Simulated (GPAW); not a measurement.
Runs of GPAW 26.7.0 on SrCl2. The structure is cubic, space group Fm-3m (No. 225). The conventional cell has a = 6.977 Å, b = 6.977 Å, c = 6.977 Å, α = 90.00°, β = 90.00°, γ = 90.00°. Sr (site symmetry m-3m) is surrounded by 8 Cl at 3.02 Å. Cl (site symmetry -43m) is surrounded by 4 Sr at 3.02 Å. 

| cell | target pressure | gap on the mesh (eV) | pressure (GPa) |
| --- | --- | --- | --- |
| relaxed to 2 GPa | 2 GPa | 5.42 | 2.0 |
| relaxed to 10 GPa | 10 GPa | 5.28 | 10.0 |
| relaxed to 30 GPa | 30 GPa | 4.99 | 30.0 |
| relaxed | - | (a) | 0.0 |
| relaxed to 20 GPa | 20 GPa | 5.13 | 19.9 |
| relaxed to 5 GPa | 5 GPa | (b) | 5.0 |

Alike in all rows: task relaxation of cell and atoms; level PBEsol; potentials or basis PAW data sets generated in the run's folder for this functional, pw; no spin polarisation; k mesh 7 × 7 × 7; cutoff (eV) 600; smearing fermi-dirac 0.05 eV.

Question: Fill in the values left out.

Answer: (a) 5.29; (b) 5.37.

Caveats: the real-space grid changes only in steps as the cell moves; an odd mesh through Γ misses points on the zone boundary, where band edges often lie.

A k mesh can miss the band edges, and the runs leave out spin-orbit coupling on Sr.

Runs at the PBE level aren't shown here.

Timing: 6 timed runs behind this (PBEsol cell relaxation; inputs of 3 atoms) took 44 to 82 s of wall time each (median 72 s), on one thread of Intel Xeon 6975P-C (Granite Rapids). The hosts were shared with other jobs, which can slow a run.
